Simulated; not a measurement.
# MnB4: from a guess to a relaxed structure

The task: take a trial cell of MnB4 to zero force and stress.

Program: an electronic-structure code. Level of theory: DFT PBE, scalar-relativistic, plane waves, PAW. These are calculated values, not measurements.

## (1) The system as given

Symmetry: Im-3m, No. 229, cubic system. The conventional cell has a = 4.472 Å, b = 4.472 Å, c = 4.472 Å, α = 90.00°, β = 90.00°, γ = 90.00°. Around Mn (site symmetry m-3m) lie 8 B at 1.94 Å. B (site symmetry -3m) is surrounded by 2 Mn at 1.94 Å.

Coordinates:

```cif
data_structure
_symmetry_space_group_name_H-M 'Im-3m'
_symmetry_Int_Tables_number 229
_cell_length_a 4.4725
_cell_length_b 4.4725
_cell_length_c 4.4725
_cell_angle_alpha 90.000
_cell_angle_beta 90.000
_cell_angle_gamma 90.000
_cell_volume 89.46
loop_
_atom_site_label
_atom_site_type_symbol
_atom_site_symmetry_multiplicity
_atom_site_Wyckoff_symbol
_atom_site_fract_x
_atom_site_fract_y
_atom_site_fract_z
_atom_site_occupancy
Mn1 Mn 2 a 0.00000 0.00000 0.00000 1
B1 B 8 c 0.25000 0.25000 0.75000 1
```

Recipe of the guess: species swapped into a database cell of CrGa4 (Im-3m, No. 229), with Mn on the Cr sites and B on the Ga sites. The dimensions are guesses.

## (2) A first look at the guess

Input file input.yaml:

```yaml
crystal:
  lattice:
    - [-2.23623961, 2.23623961, 2.23623961]
    - [2.23623961, -2.23623961, 2.23623961]
    - [2.23623961, 2.23623961, -2.23623961]
  atoms:
    - { symbol: Mn, position: [0.0, 0.0, 0.0], spin: 4.0 }
    - { symbol: B, position: [0.0, 0.0, 0.5] }
    - { symbol: B, position: [0.0, 0.5, 0.0] }
    - { symbol: B, position: [0.5, 0.0, 0.0] }
    - { symbol: B, position: [0.5, 0.5, 0.5] }
basis:
  ecutwfc: 420
kpoints:
  mp_grid: { grid: [6, 6, 6] }
hamiltonian:
  xc: pbe
scf:
  occupations: { method: gaussian, width: 0.1 }
  lower_state_search: "off"
output:
  forces: true
  stress: true
  eigenvalues: true
  populations: true
magnetization:
  spin_polarized: true
```

The run is started by

```console
$ dft run input.yaml --threads 1 --pin off --max-ram 2048MiB --backend cpu --events-out ev --progress --plain --runs-dir out
```

Output, shortened:

```text
[...]
SCF converged after 13 iterations
Magnetization: -0.0000 μB (13.5000 up, 13.5000 down)
Absolute magnetization: 0.0000 μB (∫|ρ↑−ρ↓|, with the PAW one-centre terms)
Spin contamination: 0.0000 ħ² per cell (⟨S²⟩ above its minimum at these occupations)
Per-site moments (μB) at R_I (Å): [(1.1142663458998589e-6, 0.7988641283737149), (-1.868226753485991e-7, 0.7988641283737149), (-1.868226751870531e-7, 0.7988641283737149), (-1.868226752713784e-7, 0.7988641283737149), (-1.8682267516435734e-7, 0.7988641283737149)]
Free energy (F): -4520.016229 eV
[...]
E sigma→0 (E₀):  -4520.012298 eV
Entropy (-TS):   -0.007862 eV (-1.572 meV/atom)
Fermi energy:    11.236280 eV
[...]
--- Forces (eV/Å), atoms counted from 1 ---
  atom   1  Mn    -0.00000000     0.00000000    -0.00000000
  atom   2  B      0.00000000     0.00000000    -0.00000000
  atom   3  B      0.00000000    -0.00000000     0.00000000
  atom   4  B      0.00000000    -0.00000000    -0.00000000
  atom   5  B      0.00000000     0.00000000    -0.00000000
[...]
--- Stress (GPa, compression-positive) ---
       -3.069241       0.000000      -0.000000
       -0.000000      -3.069241       0.000000
       -0.000000      -0.000000      -3.069241
  P = ⅓ Tr σ = -3.0692 GPa (-30.692 kbar)
--- Band table (eV; the first three rows and the last of 32) ---
  k-point 0 ↑: bands = ["-68.6263", "-37.4597", "-37.4597", "-37.4597", "-2.0080", "6.0755", "6.0755", "6.0755", "8.4353", "8.4353", "8.4353", "8.8789", "8.8789", "8.8789", "9.2342", "9.2342", "15.3298", "15.3298", "15.3298", "18.5434", "18.5434"]
[...]
--- Löwdin populations: 5 sites ---
  site symbol       q [e]    m [muB]
     0     Mn     14.5477     0.0000
     1      B      3.0926    -0.0000
     2      B      3.0926    -0.0000
     3      B      3.0926    -0.0000
     4      B      3.0926    -0.0000
  spilling = 0.003029 (of n_electrons = 27.000000)
```

Wall time 3.1 s (1 thread of Arm Neoverse V1, shared host); peak memory 0.28 GiB.

Per atom:

```
atom  Löwdin electrons
 Mn1             14.55
  B2              3.09
  B3              3.09
  B4              3.09
  B5              3.09
```

Read-out: pressure -3.1 GPa, largest force 0.00 eV/Å, gap on this mesh none (metal). The coarse relaxation is skipped.

(Part 1 of 2 ends here.)
